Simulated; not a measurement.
# NaGeH (singlet): one geometry, many settings at distance Ge1–Na2 = 3.445 Å

Aim: run NaGeH (singlet) at one geometry under a spread of methods and options, and see what each costs and gives.

Program: an electronic-structure code, Gaussian basis. Level of theory: the settings change from run to run. These are calculated values, not measurements.

38 further runs of the same task are left out: 23 for a known fault of the program, 14 that didn't finish, 1 set aside as unsound or not needed. Runs told in other sessions of the task aren't counted.

### Step 1. The geometry

The geometry derives from a PBE0/def2-TZVP stationary point (not a proven minimum). One bond is set to the value named and the two fragments are kept rigid. No spin-orbit coupling is included. The filled d shell of Ge may be among the frozen orbitals whatever the setting's name suggests.

3 atoms, charge 0, spin multiplicity 1.

Atoms are counted from 1 here; the program's logs count them from 0.

Bond lengths: Ge1–H3 1.609 Å.

### Step 2. MRCISD+Q(relaxed)(2,8)/6-31G

File in.yaml:

```yaml
crystal:
  periodic: [false, false, false]
  atoms:
    - {symbol: Ge, position_ang: [0.000000, -0.028804, 0.820447]}
    - {symbol: Na, position_ang: [0.000000, 0.021850, -2.624181]}
    - {symbol: H, position_ang: [0.000000, 1.577463, 0.726317]}
basis:
  gaussian: {orbitals: 6-31G}
correlation: {method: fic_mrcisd_q_relaxed, electrons: outside_noble_gas, active_space: {window: {electrons: 2, orbitals: 8}, states: [{multiplicity: 1, weights: [1, 1, 0.5]}, {multiplicity: 3, weights: [1]}], root: 0}}
```

Command:

```sh
$ dft run in.yaml --threads 1 --pin off --events-out ev --progress --plain --max-ram 2393MiB
```

What it wrote, shortened:

```text
Functional definition: HF
  name "HF"
  cite "Fock, Z. Phys. 61, 126 (1930) doi:10.1007/BF01340294"
  parent pbe
[...]
727 factors; integrals over basis functions are off by at most 2.2e-7 eV
[...]
mean field -60882.47795327 eV, -2237.3897971570 hartree, gradient 2.0e-6 eV, S^2 0.000000; 7 other end points of the search recorded, 0 dependent functions left out; unrestricted orbitals would lower it
reference -60882.47795327 eV, -2237.3897971570 hartree; 22, 22 occupied and 22, 22 virtual orbitals, 727 factors
state -60883.06812437 eV, -2237.4114855447 hartree
state -60882.57074865 eV, -2237.3932073243 hartree
state -60881.26520007 eV, -2237.3452292990 hartree
contracted CI cycle   1: correlation 0.00000000 eV, 0.0000000000 hartree, residual 7.23e0 eV
contracted CI cycle   2: correlation -1.22569785 eV, -0.0450435651 hartree, residual 1.81e0 eV
contracted CI cycle   3: correlation -1.31669814 eV, -0.0483877643 hartree, residual 6.79e-1 eV
contracted CI cycle   4: correlation -1.33230558 eV, -0.0489613270 hartree, residual 3.47e-1 eV
contracted CI cycle   5: correlation -1.33615520 eV, -0.0491027979 hartree, residual 1.50e-1 eV
contracted CI cycle   6: correlation -1.33694788 eV, -0.0491319285 hartree, residual 7.16e-2 eV
contracted CI cycle   7: correlation -1.33713840 eV, -0.0491389299 hartree, residual 3.35e-2 eV
contracted CI cycle   8: correlation -1.33718034 eV, -0.0491404711 hartree, residual 1.46e-2 eV
[...]
contracted CI cycle  21: correlation -1.31643570 eV, -0.0483781196 hartree, residual 3.42e-2 eV
contracted CI cycle  22: correlation -1.31643113 eV, -0.0483779517 hartree, residual 2.20e-3 eV
contracted CI cycle  23: correlation -1.31643126 eV, -0.0483779564 hartree, residual 9.29e-4 eV
contracted CI cycle  24: correlation -1.31643130 eV, -0.0483779581 hartree, residual 5.51e-4 eV
state -60881.26520007 eV, -2237.3452292990 hartree; corrected -60882.65490409 eV, -2237.3962999797 hartree
state -60883.02992870 eV, -2237.4100818799 hartree
contracted CI cycle   1: correlation 0.00000000 eV, 0.0000000000 hartree, residual 7.30e0 eV
contracted CI cycle   2: correlation -1.26108746 eV, -0.0463441094 hartree, residual 1.71e0 eV
contracted CI cycle   3: correlation -1.34382115 eV, -0.0493845164 hartree, residual 5.58e-1 eV
contracted CI cycle   4: correlation -1.35536561 eV, -0.0498087674 hartree, residual 2.45e-1 eV
contracted CI cycle   5: correlation -1.35770521 eV, -0.0498947462 hartree, residual 1.04e-1 eV
contracted CI cycle   6: correlation -1.35827361 eV, -0.0499156343 hartree, residual 6.30e-2 eV
contracted CI cycle   7: correlation -1.35847072 eV, -0.0499228783 hartree, residual 3.45e-2 eV
contracted CI cycle   8: correlation -1.35851798 eV, -0.0499246148 hartree, residual 1.36e-2 eV
contracted CI cycle   9: correlation -1.35852515 eV, -0.0499248785 hartree, residual 5.36e-3 eV
contracted CI cycle  10: correlation -1.35852625 eV, -0.0499249190 hartree, residual 2.09e-3 eV
contracted CI cycle  11: correlation -1.35852641 eV, -0.0499249247 hartree, residual 7.93e-4 eV
state -60883.02992870 eV, -2237.4100818799 hartree; corrected -60884.46577837 eV, -2237.4628483820 hartree
Total energy: -60884.47444381 eV, -2237.4631668308 hartree
```

Wall time 13 s (1 thread of INTEL XEON PLATINUM 8581C at 2.10GHz, shared host).

From the report: 34 determinants; active occupations (of the averaged states) 1.12, 0.65, 0.19, 0.02, 0.01, 0.00, 0.00, 0.00.

### Step 3. MP2 on UHF/6-31G*

File in.yaml:

```yaml
crystal:
  periodic: [false, false, false]
  atoms:
    - {symbol: Ge, position_ang: [0.000000, -0.028804, 0.820447]}
    - {symbol: Na, position_ang: [0.000000, 0.021850, -2.624181]}
    - {symbol: H, position_ang: [0.000000, 1.577463, 0.726317]}
basis:
  gaussian: {orbitals: "6-31G*"}
magnetization: {spin_polarized: true, initial_magnetization: 0}
correlation: {method: mp2, electrons: outside_noble_gas}
```

The command is unchanged.

What it wrote, shortened:

```text
Functional definition: HF
  name "HF"
  cite "Fock, Z. Phys. 61, 126 (1930) doi:10.1007/BF01340294"
  parent pbe
[...]
501 factors; integrals over basis functions are off by at most 5.2e-4 eV
[...]
mean field -60884.29126889 eV, -2237.4564352770 hartree, gradient 2.9e-6 eV, S^2 0.942051; 22 other end points of the search recorded, 0 dependent functions left out
19 core orbitals not correlated: weight in the atoms' cores, before any rotation towards them, 1.000 or more for the frozen orbitals, at most 0.000 for the correlated occupied ones
reference -60884.29126889 eV, -2237.4564352770 hartree; 3, 3 occupied and 34, 34 virtual orbitals, 501 factors
second order -1.68358490 eV of doubles, -0.00000000 eV of singles
Total energy: -60885.97485379 eV, -2237.5183058809 hartree
```

It took 7 s on 1 thread of INTEL XEON PLATINUM 8581C at 2.10GHz, shared host.

From the report: ⟨S²⟩ of the determinant 0.942 (pure singlet: 0.00). The determinant of MP2 (⟨S²⟩ 0.94) is far from a pure spin state, so its energy mixes those of several spin states; that is harmless only where they are near-degenerate.

### Step 4. CISD/STO-3G

File in.yaml:

```yaml
crystal:
  periodic: [false, false, false]
  atoms:
    - {symbol: Ge, position_ang: [0.000000, -0.028804, 0.820447]}
    - {symbol: Na, position_ang: [0.000000, 0.021850, -2.624181]}
    - {symbol: H, position_ang: [0.000000, 1.577463, 0.726317]}
basis:
  gaussian: {orbitals: STO-3G}
correlation: {active_space: {ras: {orbitals: [12, 0, 6], electrons: 24, max_holes: 2, max_particles: 2}, fixed_orbitals: true}}
accuracy: high
output: {forces: true}
```

The command is unchanged.

What it wrote, shortened:

```text
Functional definition: HF
  name "HF"
  cite "Fock, Z. Phys. 61, 126 (1930) doi:10.1007/BF01340294"
  parent pbe
[...]
365 factors; integrals over basis functions are off by at most 6.5e-9 eV
[...]
mean field -60190.39031597 eV, -2211.9560456001 hartree, gradient 5.4e-8 eV, S^2 0.000000; 2 other end points of the search recorded, 0 dependent functions left out
reference -60190.39031597 eV, -2211.9560456001 hartree; 22, 22 occupied and 6, 6 virtual orbitals, 365 factors
state -60192.52426780 eV, -2212.0344668833 hartree
[...]
Total energy: -60192.52426780 eV, -2212.0344668833 hartree
Atom 0 at     0.000000    -0.028804     0.820447 Å, force    -0.000000     1.635171    -3.486791 eV/Å
Atom 1 at     0.000000     0.021850    -2.624181 Å, force     0.000000    -0.101174     3.283474 eV/Å
Atom 2 at     0.000000     1.577463     0.726317 Å, force     0.000000    -1.533997     0.203317 eV/Å
Dipole moment:     0.000000    -0.025695    -2.377964 e Å
```

Wall time 0.69 s (1 thread of INTEL XEON PLATINUM 8581C at 2.10GHz, shared host).

From the report: 3,727 determinants.

### Step 5. MP2 on RHF/6-31G

File in.yaml:

```yaml
crystal:
  periodic: [false, false, false]
  atoms:
    - {symbol: Ge, position_ang: [0.000000, -0.028804, 0.820447]}
    - {symbol: Na, position_ang: [0.000000, 0.021850, -2.624181]}
    - {symbol: H, position_ang: [0.000000, 1.577463, 0.726317]}
basis:
  gaussian: {orbitals: 6-31G}
magnetization: {spin_polarized: false}
correlation: {method: mp2, electrons: all}
scf: {lower_state_search: off}
```

Launched as before.

What it wrote:

```text
Functional definition: HF
  name "HF"
  cite "Fock, Z. Phys. 61, 126 (1930) doi:10.1007/BF01340294"
  parent pbe
  exchange = exact_x
  correlation = 0
these checks for a lower state are left out or cut short: stability, starts, cluster_reference, orbital_swaps, neighbouring_geometries, increment
414 factors; integrals over basis functions are off by at most 4.0e-4 eV
mean field evaluation 1: about -60882.3357 eV, gradient 4.1e0 eV
mean field evaluation 2: about -60882.3528 eV, gradient 4.2e0 eV
mean field evaluation 4: about -60882.4766 eV, gradient 2.5e-1 eV
mean field evaluation 8: about -60882.4778 eV, gradient 2.0e-6 eV
mean field -60882.47782266 eV, -2237.3897923570 hartree, gradient 1.8e-6 eV, S^2 0.000000; 0 other end points of the search recorded, 0 dependent functions left out
reference -60882.47782266 eV, -2237.3897923570 hartree; 22, 22 occupied and 22, 22 virtual orbitals, 414 factors
second order -7.06877894 eV of doubles, -0.00000000 eV of singles
Total energy: -60889.54660160 eV, -2237.6495651918 hartree
Checks for a lower state left out: stability, starts, cluster_reference, orbital_swaps, neighbouring_geometries, increment
```

Run time: 0.39 s. Hardware: 1 thread of INTEL XEON PLATINUM 8581C at 2.10GHz, shared host.

### Step 6. MRCISD+Q(4,3)/6-31G

File in.yaml:

```yaml
crystal:
  periodic: [false, false, false]
  atoms:
    - {symbol: Ge, position_ang: [0.000000, -0.028804, 0.820447]}
    - {symbol: Na, position_ang: [0.000000, 0.021850, -2.624181]}
    - {symbol: H, position_ang: [0.000000, 1.577463, 0.726317]}
basis:
  gaussian: {orbitals: 6-31G, fitting: {mean_field: def2-universal-jkfit}}
correlation: {method: fic_mrcisd_q, electrons: outside_noble_gas, active_space: {window: {electrons: 4, orbitals: 3}, states: [{multiplicity: 1, weights: [1, 1, 1, 0.5]}, {multiplicity: 3, weights: [1]}]}}
scf: {lower_state_search: off}
```

Launched as before.

What it wrote:

```text
Functional definition: HF
  name "HF"
  cite "Fock, Z. Phys. 61, 126 (1930) doi:10.1007/BF01340294"
  parent pbe
  exchange = exact_x
  correlation = 0
these checks for a lower state are left out or cut short: stability, starts, cluster_reference, orbital_swaps, neighbouring_geometries, increment
396 factors; integrals over basis functions are off by at most 1.0e-1 eV
mean field evaluation 1: about -60882.3541 eV, gradient 4.2e0 eV
mean field evaluation 2: about -60882.4584 eV, gradient 1.2e0 eV
mean field evaluation 4: about -60882.4757 eV, gradient 1.5e-3 eV
mean field -60882.47572841 eV, -2237.3897153950 hartree, gradient 1.0e-6 eV, S^2 0.000000; 0 other end points of the search recorded, 0 dependent functions left out
reference -60882.47572841 eV, -2237.3897153950 hartree; 22, 22 occupied and 22, 22 virtual orbitals, 396 factors
state -60882.55916577 eV, -2237.3927816613 hartree
state -60882.12394273 eV, -2237.3767875097 hartree
state -60880.64137317 eV, -2237.3223040830 hartree
state -60878.86966933 eV, -2237.2571951680 hartree
contracted CI cycle   1: correlation 0.00000000 eV, 0.0000000000 hartree, residual 7.61e0 eV
contracted CI cycle   2: correlation -1.54129437 eV, -0.0566415234 hartree, residual 1.82e0 eV
contracted CI cycle   3: correlation -1.68205972 eV, -0.0618145546 hartree, residual 8.14e-1 eV
contracted CI cycle   4: correlation -1.71423394 eV, -0.0629969355 hartree, residual 4.15e-1 eV
contracted CI cycle   5: correlation -1.72106432 eV, -0.0632479471 hartree, residual 2.04e-1 eV
contracted CI cycle   6: correlation -1.72259132 eV, -0.0633040634 hartree, residual 8.27e-2 eV
contracted CI cycle   7: correlation -1.72281464 eV, -0.0633122703 hartree, residual 2.87e-2 eV
contracted CI cycle   8: correlation -1.72283937 eV, -0.0633131792 hartree, residual 9.35e-3 eV
contracted CI cycle   9: correlation -1.72284237 eV, -0.0633132894 hartree, residual 3.42e-3 eV
contracted CI cycle  10: correlation -1.72284278 eV, -0.0633133045 hartree, residual 1.39e-3 eV
contracted CI cycle  11: correlation -1.72284285 eV, -0.0633133068 hartree, residual 5.35e-4 eV
state -60882.55916577 eV, -2237.3927816613 hartree; corrected -60884.46289895 eV, -2237.4627425651 hartree
contracted CI cycle   1: correlation 0.00000000 eV, 0.0000000000 hartree, residual 7.49e0 eV
contracted CI cycle   2: correlation -1.48678215 eV, -0.0546382362 hartree, residual 1.84e0 eV
contracted CI cycle   3: correlation -1.61605546 eV, -0.0593889427 hartree, residual 7.43e-1 eV
contracted CI cycle   4: correlation -1.64114427 eV, -0.0603109396 hartree, residual 3.24e-1 eV
contracted CI cycle   5: correlation -1.64541486 eV, -0.0604678809 hartree, residual 1.50e-1 eV
contracted CI cycle   6: correlation -1.64621050 eV, -0.0604971199 hartree, residual 5.68e-2 eV
contracted CI cycle   7: correlation -1.64632414 eV, -0.0605012963 hartree, residual 2.16e-2 eV
contracted CI cycle   8: correlation -1.64633836 eV, -0.0605018188 hartree, residual 7.07e-3 eV
contracted CI cycle   9: correlation -1.64634018 eV, -0.0605018856 hartree, residual 2.87e-3 eV
contracted CI cycle  10: correlation -1.64634050 eV, -0.0605018975 hartree, residual 1.25e-3 eV
contracted CI cycle  11: correlation -1.64634057 eV, -0.0605019001 hartree, residual 5.99e-4 eV
contracted CI cycle  12: correlation -1.64634059 eV, -0.0605019006 hartree, residual 2.39e-4 eV
contracted CI cycle  13: correlation -1.64634059 eV, -0.0605019007 hartree, residual 8.09e-5 eV
state -60882.12394273 eV, -2237.3767875097 hartree; corrected -60884.00083693 eV, -2237.4457620992 hartree
contracted CI cycle   1: correlation 0.00000000 eV, 0.0000000000 hartree, residual 7.60e0 eV
contracted CI cycle   2: correlation -1.54474566 eV, -0.0567683560 hartree, residual 1.95e0 eV
contracted CI cycle   3: correlation -1.67027895 eV, -0.0613816191 hartree, residual 7.53e-1 eV
contracted CI cycle   4: correlation -1.69468739 eV, -0.0622786131 hartree, residual 3.56e-1 eV
contracted CI cycle   5: correlation -1.70141700 eV, -0.0625259216 hartree, residual 2.50e-1 eV
contracted CI cycle   6: correlation -1.70540740 eV, -0.0626725660 hartree, residual 1.79e-1 eV
contracted CI cycle   7: correlation -1.70753853 eV, -0.0627508835 hartree, residual 1.40e-1 eV
contracted CI cycle   8: correlation -1.70857335 eV, -0.0627889125 hartree, residual 8.65e-2 eV
contracted CI cycle   9: correlation -1.70887591 eV, -0.0628000316 hartree, residual 3.88e-2 eV
contracted CI cycle  10: correlation -1.70892803 eV, -0.0628019469 hartree, residual 1.61e-2 eV
contracted CI cycle  11: correlation -1.70893718 eV, -0.0628022832 hartree, residual 6.93e-3 eV
contracted CI cycle  12: correlation -1.70893904 eV, -0.0628023512 hartree, residual 3.09e-3 eV
contracted CI cycle  13: correlation -1.70893946 eV, -0.0628023667 hartree, residual 1.65e-3 eV
contracted CI cycle  14: correlation -1.70893957 eV, -0.0628023709 hartree, residual 7.94e-4 eV
contracted CI cycle  15: correlation -1.70893959 eV, -0.0628023717 hartree, residual 3.20e-4 eV
contracted CI cycle  16: correlation -1.70893960 eV, -0.0628023719 hartree, residual 1.41e-4 eV
state -60880.64137317 eV, -2237.3223040830 hartree; corrected -60882.62494711 eV, -2237.3951990810 hartree
contracted CI cycle   1: correlation 0.00000000 eV, 0.0000000000 hartree, residual 7.83e0 eV
contracted CI cycle   2: correlation -2.00467196 eV, -0.0736703358 hartree, residual 2.00e0 eV
contracted CI cycle   3: correlation -2.20933788 eV, -0.0811916696 hartree, residual 9.09e-1 eV
contracted CI cycle   4: correlation -2.28696149 eV, -0.0840442847 hartree, residual 9.33e-1 eV
contracted CI cycle   5: correlation -2.39239989 eV, -0.0879190743 hartree, residual 1.19e0 eV
contracted CI cycle   6: correlation -2.05685312 eV, -0.0755879579 hartree, residual 1.79e0 eV
contracted CI cycle   7: correlation -2.13729283 eV, -0.0785440627 hartree, residual 4.93e-1 eV
contracted CI cycle   8: correlation -2.14970404 eV, -0.0790001664 hartree, residual 2.75e-1 eV
contracted CI cycle   9: correlation -2.15418601 eV, -0.0791648757 hartree, residual 1.49e-1 eV
contracted CI cycle  10: correlation -2.15588799 eV, -0.0792274221 hartree, residual 1.40e-1 eV
contracted CI cycle  11: correlation -2.13393846 eV, -0.0784207920 hartree, residual 1.26e0 eV
contracted CI cycle  12: correlation -2.15213995 eV, -0.0790896843 hartree, residual 1.12e-1 eV
contracted CI cycle  13: correlation -2.15281497 eV, -0.0791144909 hartree, residual 5.29e-2 eV
contracted CI cycle  14: correlation -2.15302300 eV, -0.0791221359 hartree, residual 3.46e-2 eV
contracted CI cycle  15: correlation -2.15309789 eV, -0.0791248879 hartree, residual 1.94e-2 eV
contracted CI cycle  16: correlation -2.15315255 eV, -0.0791268969 hartree, residual 3.15e-2 eV
contracted CI cycle  17: correlation -2.15292704 eV, -0.0791186094 hartree, residual 6.19e-2 eV
contracted CI cycle  18: correlation -2.15303571 eV, -0.0791226028 hartree, residual 1.49e-2 eV
contracted CI cycle  19: correlation -2.15304804 eV, -0.0791230561 hartree, residual 7.39e-3 eV
contracted CI cycle  20: correlation -2.15305114 eV, -0.0791231699 hartree, residual 3.55e-3 eV
contracted CI cycle  21: correlation -2.15305198 eV, -0.0791232007 hartree, residual 2.30e-3 eV
contracted CI cycle  22: correlation -2.15305330 eV, -0.0791232495 hartree, residual 6.04e-3 eV
contracted CI cycle  23: correlation -2.15305023 eV, -0.0791231364 hartree, residual 4.55e-3 eV
contracted CI cycle  24: correlation -2.15305097 eV, -0.0791231638 hartree, residual 1.52e-3 eV
contracted CI cycle  25: correlation -2.15305109 eV, -0.0791231681 hartree, residual 6.69e-4 eV
contracted CI cycle  26: correlation -2.15305112 eV, -0.0791231691 hartree, residual 3.47e-4 eV
contracted CI cycle  27: correlation -2.15305113 eV, -0.0791231695 hartree, residual 3.42e-4 eV
contracted CI cycle  28: correlation -2.15305119 eV, -0.0791231720 hartree, residual 1.96e-3 eV
contracted CI cycle  29: correlation -2.15305110 eV, -0.0791231685 hartree, residual 4.69e-4 eV
contracted CI cycle  30: correlation -2.15305111 eV, -0.0791231689 hartree, residual 1.99e-4 eV
contracted CI cycle  31: correlation -2.15305111 eV, -0.0791231690 hartree, residual 7.92e-5 eV
contracted CI cycle  32: correlation -2.15305111 eV, -0.0791231690 hartree, residual 3.73e-5 eV
state -60878.86966933 eV, -2237.2571951680 hartree; corrected -60881.54233007 eV, -2237.3554136383 hartree
state -60882.90054208 eV, -2237.4053270093 hartree
contracted CI cycle   1: correlation 0.00000000 eV, 0.0000000000 hartree, residual 7.42e0 eV
contracted CI cycle   2: correlation -1.36664625 eV, -0.0502233234 hartree, residual 1.57e0 eV
contracted CI cycle   3: correlation -1.44375924 eV, -0.0530571735 hartree, residual 5.19e-1 eV
contracted CI cycle   4: correlation -1.45361365 eV, -0.0534193162 hartree, residual 1.75e-1 eV
contracted CI cycle   5: correlation -1.45490358 eV, -0.0534667205 hartree, residual 7.78e-2 eV
contracted CI cycle   6: correlation -1.45514492 eV, -0.0534755896 hartree, residual 3.59e-2 eV
contracted CI cycle   7: correlation -1.45519545 eV, -0.0534774466 hartree, residual 1.47e-2 eV
contracted CI cycle   8: correlation -1.45520238 eV, -0.0534777013 hartree, residual 5.14e-3 eV
contracted CI cycle   9: correlation -1.45520331 eV, -0.0534777352 hartree, residual 1.83e-3 eV
contracted CI cycle  10: correlation -1.45520342 eV, -0.0534777394 hartree, residual 6.06e-4 eV
state -60882.90054208 eV, -2237.4053270093 hartree; corrected -60884.45253923 eV, -2237.4623618524 hartree
Total energy: -60883.62497494 eV, -2237.4319494260 hartree
Checks for a lower state left out: stability, starts, cluster_reference, orbital_swaps, neighbouring_geometries, increment
```

Run time: 1.3 s. Hardware: 1 thread of INTEL XEON PLATINUM 8581C at 2.10GHz, shared host.

From the report: 5 determinants; active occupations (of the averaged states) 1.88, 1.12, 1.00.

(Part 1 of 2 ends here.)

Hardware used for the timed runs behind this: one thread of Intel Xeon Platinum 8581C. The machines were shared, and the program was a development build.
